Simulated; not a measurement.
# C₆H₁₇NSi: one molecule under many settings

How do the results and run time of C₆H₁₇NSi respond when the settings are drawn wide?

Computed with an electronic-structure code, Gaussian basis. Level: the settings change from run to run.

## 1. The relaxed structure

An earlier PBE0-D4 in a triple-zeta def2 set relaxation fixed the geometry.

SMILES `CC(C)N([SiH3])C(C)C`, 25 atoms, charge 0, spin multiplicity 1.

Atoms are counted from 1 here; the program's logs count them from 0.

Bond lengths: C1–C2 1.523 Å, C1–H9 1.093 Å, C1–H10 1.091 Å, C1–H11 1.093 Å, C2–C3 1.524 Å, C2–N4 1.462 Å, C2–H12 1.095 Å, C3–H13 1.092 Å, C3–H14 1.095 Å, C3–H15 1.093 Å, N4–Si5 1.717 Å, N4–C6 1.460 Å, Si5–H16 1.488 Å, Si5–H17 1.496 Å, Si5–H18 1.487 Å, C6–C7 1.526 Å, C6–C8 1.524 Å, C6–H19 1.097 Å and more. Angles: C2–C1–H9 110.7°, C2–C1–H10 110.7°, C2–C1–H11 111.0°, H9–C1–H10 108.0°, H9–C1–H11 107.9°, H10–C1–H11 108.5°, C1–C2–C3 111.3°, C1–C2–N4 111.7°, C1–C2–H12 107.4°, C3–C2–N4 112.2°, C3–C2–H12 107.1°, N4–C2–H12 106.9°, C2–C3–H13 111.0°, C2–C3–H14 111.0°, C2–C3–H15 110.9°, H13–C3–H14 108.0°, H13–C3–H15 108.5°, H14–C3–H15 107.3° and more.

## 2. CAM-B3LYP/aug-cc-pVTZ

This run has charge -1, multiplicity 2, D4 dispersion.

in.yaml reads:

```yaml
crystal:
  periodic: [false, false, false]
  atoms:
    - {symbol: C, position_ang: [-0.736366, -1.393463, -1.659308]}
    - {symbol: C, position_ang: [0.197909, -0.914938, -0.555389]}
    - {symbol: C, position_ang: [0.769342, -2.087610, 0.231729]}
    - {symbol: N, position_ang: [-0.448291, 0.070158, 0.310307]}
    - {symbol: Si, position_ang: [-1.582826, -0.366706, 1.522906]}
    - {symbol: C, position_ang: [0.105656, 1.421108, 0.322643]}
    - {symbol: C, position_ang: [1.531192, 1.473127, 0.863635]}
    - {symbol: C, position_ang: [0.000097, 2.097352, -1.038581]}
    - {symbol: H, position_ang: [-1.600237, -1.912492, -1.236207]}
    - {symbol: H, position_ang: [-1.104589, -0.549302, -2.244732]}
    - {symbol: H, position_ang: [-0.224536, -2.086438, -2.332694]}
    - {symbol: H, position_ang: [1.041447, -0.410011, -1.036857]}
    - {symbol: H, position_ang: [1.469278, -1.741884, 0.994964]}
    - {symbol: H, position_ang: [-0.026672, -2.648885, 0.731643]}
    - {symbol: H, position_ang: [1.292570, -2.783682, -0.428771]}
    - {symbol: H, position_ang: [-2.479604, 0.797918, 1.753457]}
    - {symbol: H, position_ang: [-0.994323, -0.730754, 2.849677]}
    - {symbol: H, position_ang: [-2.377849, -1.540079, 1.072175]}
    - {symbol: H, position_ang: [-0.522350, 1.997650, 1.013159]}
    - {symbol: H, position_ang: [1.582725, 1.033241, 1.861837]}
    - {symbol: H, position_ang: [1.884648, 2.505505, 0.924594]}
    - {symbol: H, position_ang: [2.223930, 0.928004, 0.216528]}
    - {symbol: H, position_ang: [-1.034847, 2.101607, -1.385450]}
    - {symbol: H, position_ang: [0.351357, 3.130547, -0.981919]}
    - {symbol: H, position_ang: [0.609140, 1.586129, -1.789044]}
basis:
  gaussian: {orbitals: aug-cc-pVTZ}
total_charge: -1
magnetization: {spin_polarized: true, initial_magnetization: 1}
hamiltonian: {xc: {name: CAM-B3LYP}, dispersion: d4}
output: {forces: true}
```

On the command line:

```sh
$ dft run in.yaml --threads 4 --pin off --events-out ev --progress --plain --max-ram 46080MiB --backend cuda --devices 0, --max-vram 37GiB
```

Log, cut to the lines that bear on the results:

```text
Functional definition: CAM-B3LYP
  name "CAM-B3LYP"
  cite "Yanai, Tew & Handy, Chem. Phys. Lett. 393, 51 (2004) doi:10.1016/j.cplett.2004.06.011"
  cite "Iikura, Tsuneda, Yanai & Hirao, J. Chem. Phys. 115, 3540 (2001) doi:10.1063/1.1383587"
  cite "Becke, Phys. Rev. A 38, 3098 (1988) doi:10.1103/PhysRevA.38.3098"
  cite "Lee, Yang & Parr, Phys. Rev. B 37, 785 (1988) doi:10.1103/PhysRevB.37.785"
  cite "Vosko, Wilk & Nusair, Can. J. Phys. 58, 1200 (1980) doi:10.1139/p80-159"
[...]
  # Exact exchange under (alpha + beta erf(omega r))/r, Becke's under what is left of 1/r.
[...]
2821 factors; their error is unknown
1198 factors; integrals over basis functions are off by at most 2.5e-5 eV
[...]
mean field -15865.91802526 eV, -583.0617331229 hartree, gradient 1.1e-6 eV, S^2 0.750050; 9 other end points of the search recorded, 0 dependent functions left out
[...]
reference -15865.91813704 eV, -583.0617372308 hartree; 38, 37 occupied and 725, 726 virtual orbitals, 2821 factors
Total energy: -15866.57220494 eV, -583.0857737827 hartree
Atom 0 at    -0.736366    -1.393463    -1.659308 Å, force    -0.068131    -0.062474    -0.059457 eV/Å
Atom 1 at     0.197909    -0.914938    -0.555389 Å, force     0.163546     0.015801    -0.138447 eV/Å
Atom 2 at     0.769342    -2.087610     0.231729 Å, force     0.007427    -0.103131     0.045265 eV/Å
[...]
Atom 9 at    -1.104589    -0.549302    -2.244732 Å, force     0.031482    -0.050188     0.027043 eV/Å
Atom 10 at    -0.224536    -2.086438    -2.332694 Å, force    -0.038170     0.071978     0.044327 eV/Å
Atom 11 at     1.041447    -0.410011    -1.036857 Å, force    -0.124499    -0.097209     0.060351 eV/Å
Atom 12 at     1.469278    -1.741884     0.994964 Å, force    -0.026681    -0.024421    -0.052886 eV/Å
Atom 13 at    -0.026672    -2.648885     0.731643 Å, force     0.070689     0.027462    -0.040975 eV/Å
Atom 14 at     1.292570    -2.783682    -0.428771 Å, force    -0.019536     0.073085     0.060812 eV/Å
Atom 15 at    -2.479604     0.797918     1.753457 Å, force     0.010289    -0.073328     0.022682 eV/Å
Atom 16 at    -0.994323    -0.730754     2.849677 Å, force    -0.052962     0.010740    -0.037411 eV/Å
Atom 17 at    -2.377849    -1.540079     1.072175 Å, force     0.017737     0.067662     0.065580 eV/Å
Atom 18 at    -0.522350     1.997650     1.013159 Å, force     0.082886    -0.050679    -0.085784 eV/Å
Atom 19 at     1.582725     1.033241     1.861837 Å, force     0.009176     0.017151    -0.042663 eV/Å
Atom 20 at     1.884648     2.505505     0.924594 Å, force    -0.021546    -0.076932    -0.005615 eV/Å
Atom 21 at     2.223930     0.928004     0.216528 Å, force    -0.042677     0.066764     0.077950 eV/Å
Atom 22 at    -1.034847     2.101607    -1.385450 Å, force     0.044877     0.000432     0.010111 eV/Å
Atom 23 at     0.351357     3.130547    -0.981919 Å, force    -0.025291    -0.077186    -0.013187 eV/Å
Atom 24 at     0.609140     1.586129    -1.789044 Å, force    -0.058984     0.070868     0.050702 eV/Å
Dipole moment:    -0.910515    -0.334127     0.585273 e Å
```

Wall time 44 s (1 × H100 (card shared with other runs) with 4 threads of AMD EPYC 7R13, shared host); peak host memory 1.9 GiB.

Largest force 0.247 eV/Å, ⟨S²⟩ 0.750.

## 3. RPA/aug-pcseg-2

Set apart from the defaults: the search for lower states set to light.

in.yaml, as its differences from that of step 2:

```diff
@@ -29,6 +29,5 @@
 basis:
-  gaussian: {orbitals: aug-cc-pVTZ}
-total_charge: -1
-magnetization: {spin_polarized: true, initial_magnetization: 1}
-hamiltonian: {xc: {name: CAM-B3LYP}, dispersion: d4}
-output: {forces: true}
+  gaussian: {orbitals: aug-pcseg-2}
+hamiltonian: {xc: {name: HF}}
+correlation: {method: rpa}
+scf: {lower_state_search: light}
```

Launched as before.

Log:

```text
Functional definition: HF
  name "HF"
  cite "Fock, Z. Phys. 61, 126 (1930) doi:10.1007/BF01340294"
  parent pbe
  exchange = exact_x
  correlation = 0
4421 factors; integrals over basis functions are off by at most 1.2e-3 eV
mean field evaluation 1: about -15789.6797 eV, gradient 5.6e1 eV
mean field evaluation 2: about -15790.0081 eV, gradient 5.6e1 eV
mean field evaluation 4: about -15798.7846 eV, gradient 7.5e0 eV
mean field evaluation 8: about -15798.9570 eV, gradient 9.9e-2 eV
mean field -15798.95699937 eV, -580.6009608092 hartree, gradient 1.6e-6 eV, S^2 0.000000; 0 other end points of the search recorded, 2 dependent functions left out
12 core orbitals not correlated: weight in the atoms' cores, before any rotation towards them, 1.000 or more for the frozen orbitals, at most 0.000 for the correlated occupied ones
reference -15798.95699937 eV, -580.6009608092 hartree; 25, 25 occupied and 724, 724 virtual orbitals, 4421 factors
Total energy: -15846.70828476 eV, -582.3557881803 hartree
```

Run time: 9.1 s. Hardware: 1 × H100 (card shared with other runs) with 4 threads of AMD EPYC 7R13, shared host; peak host memory 9.5 GiB.

## 4. r2SCAN/aug-cc-pVDZ

Set apart from the defaults: density fitting with def2-universal-jkfit.

in.yaml, as its differences from that of step 3:

```diff
@@ -29,5 +29,4 @@
 basis:
-  gaussian: {orbitals: aug-pcseg-2}
-hamiltonian: {xc: {name: HF}}
-correlation: {method: rpa}
-scf: {lower_state_search: light}
+  gaussian: {orbitals: aug-cc-pVDZ, fitting: {mean_field: def2-universal-jkfit}}
+hamiltonian: {xc: {name: r2SCAN}}
+output: {forces: true}
```

The command is unchanged.

Log, cut to the lines that bear on the results:

```text
Functional definition: r2SCAN
  name "r2SCAN"
  cite "Furness, Kaplan, Ning, Perdew & Sun, J. Phys. Chem. Lett. 11, 8208 (2020) doi:10.1021/acs.jpclett.0c02405"
  cite "Furness, Kaplan, Ning, Perdew & Sun, J. Phys. Chem. Lett. 11, 9248 (2020) doi:10.1021/acs.jpclett.0c03077"
  parent r2scan
[...]
961 factors; integrals over basis functions are off by at most 3.1e-1 eV
[...]
mean field -15862.47910643 eV, -582.9353551869 hartree, gradient 1.3e-5 eV, S^2 0.000000; 0 other end points of the search recorded, 0 dependent functions left out
[...]
reference -15862.47916745 eV, -582.9353574294 hartree; 37, 37 occupied and 304, 304 virtual orbitals, 961 factors
Total energy: -15862.47916745 eV, -582.9353574294 hartree
Atom 0 at    -0.736366    -1.393463    -1.659308 Å, force    -0.032705    -0.002709    -0.033164 eV/Å
[...]
Atom 15 at    -2.479604     0.797918     1.753457 Å, force    -0.113241     0.144936     0.018950 eV/Å
Atom 16 at    -0.994323    -0.730754     2.849677 Å, force     0.087003    -0.059280     0.196935 eV/Å
Atom 17 at    -2.377849    -1.540079     1.072175 Å, force    -0.100755    -0.143472    -0.049564 eV/Å
Atom 18 at    -0.522350     1.997650     1.013159 Å, force    -0.127978     0.114842     0.143413 eV/Å
Atom 19 at     1.582725     1.033241     1.861837 Å, force     0.004636    -0.091903     0.208197 eV/Å
Atom 20 at     1.884648     2.505505     0.924594 Å, force     0.072879     0.213959     0.012727 eV/Å
Atom 21 at     2.223930     0.928004     0.216528 Å, force     0.144581    -0.105472    -0.137932 eV/Å
Atom 22 at    -1.034847     2.101607    -1.385450 Å, force    -0.216894     0.003622    -0.068213 eV/Å
Atom 23 at     0.351357     3.130547    -0.981919 Å, force     0.073585     0.210441     0.013812 eV/Å
Atom 24 at     0.609140     1.586129    -1.789044 Å, force     0.131510    -0.099851    -0.155045 eV/Å
Dipole moment:     0.212160     0.075334    -0.160423 e Å
```

Wall time 2.9 s (1 × H100 (card shared with other runs) with 4 threads of AMD EPYC 7R13, shared host); peak host memory 0.86 GiB.

Largest force 0.702 eV/Å, dipole 1.33 D.

## 5. PBE-QIDH/def2-TZVP

This run has charge -1, multiplicity 2, finite nuclei.

in.yaml, as its differences from that of step 4:

```diff
@@ -29,4 +29,6 @@
 basis:
-  gaussian: {orbitals: aug-cc-pVDZ, fitting: {mean_field: def2-universal-jkfit}}
-hamiltonian: {xc: {name: r2SCAN}}
+  gaussian: {orbitals: def2-TZVP, nuclear_model: gaussian}
+total_charge: -1
+magnetization: {spin_polarized: true, initial_magnetization: 1}
+hamiltonian: {xc: {name: PBE-QIDH}}
 output: {forces: true}
```

Launched as before.

Log, cut to the lines that bear on the results:

```text
Functional definition: PBE-QIDH
  name "PBE-QIDH"
  cite "Brémond, Sancho-García, Pérez-Jiménez & Adamo, J. Chem. Phys. 141, 031101 (2014) doi:10.1063/1.4890314"
  cite "Perdew, Burke & Ernzerhof, Phys. Rev. Lett. 77, 3865 (1996) doi:10.1103/PhysRevLett.77.3865"
[...]
2456 factors; integrals over basis functions are off by at most 1.2e-3 eV
[...]
a density is far from that of the atoms, so the factors are made again for it
2507 factors; integrals over basis functions are off by at most 1.2e-3 eV
[...]
mean field -15837.39132194 eV, -582.0133961120 hartree, gradient 2.3e-6 eV, S^2 0.752394; 7 other end points of the search recorded, 0 dependent functions left out
12 core orbitals not correlated: weight in the atoms' cores, before any rotation towards them, 1.000 or more for the frozen orbitals, at most 0.000 for the correlated occupied ones
[...]
Atom 15 at    -2.479604     0.797918     1.753457 Å, force     0.026129     0.171609    -0.069871 eV/Å
Atom 16 at    -0.994323    -0.730754     2.849677 Å, force     0.030830    -0.004163    -0.004836 eV/Å
Atom 17 at    -2.377849    -1.540079     1.072175 Å, force     0.029505    -0.087575    -0.088606 eV/Å
Atom 18 at    -0.522350     1.997650     1.013159 Å, force     0.027627     0.018644    -0.013556 eV/Å
Atom 19 at     1.582725     1.033241     1.861837 Å, force    -0.069903    -0.083715     0.107278 eV/Å
Atom 20 at     1.884648     2.505505     0.924594 Å, force     0.006472     0.228135    -0.044812 eV/Å
Atom 21 at     2.223930     0.928004     0.216528 Å, force    -0.013639     0.086192     0.118662 eV/Å
Atom 22 at    -1.034847     2.101607    -1.385450 Å, force    -0.114967    -0.029925     0.035869 eV/Å
Atom 23 at     0.351357     3.130547    -0.981919 Å, force     0.102780     0.159306     0.071888 eV/Å
Atom 24 at     0.609140     1.586129    -1.789044 Å, force    -0.083787     0.128758     0.056270 eV/Å
Dipole moment:     0.102739    -0.215056    -0.296952 e Å
```

It took 26 s on 1 × H100 (card shared with other runs) with 4 threads of AMD EPYC 7R13, shared host; peak host memory 2.8 GiB.

Largest force 0.381 eV/Å, ⟨S²⟩ 0.752.

(Continued in part 2 of 2.)
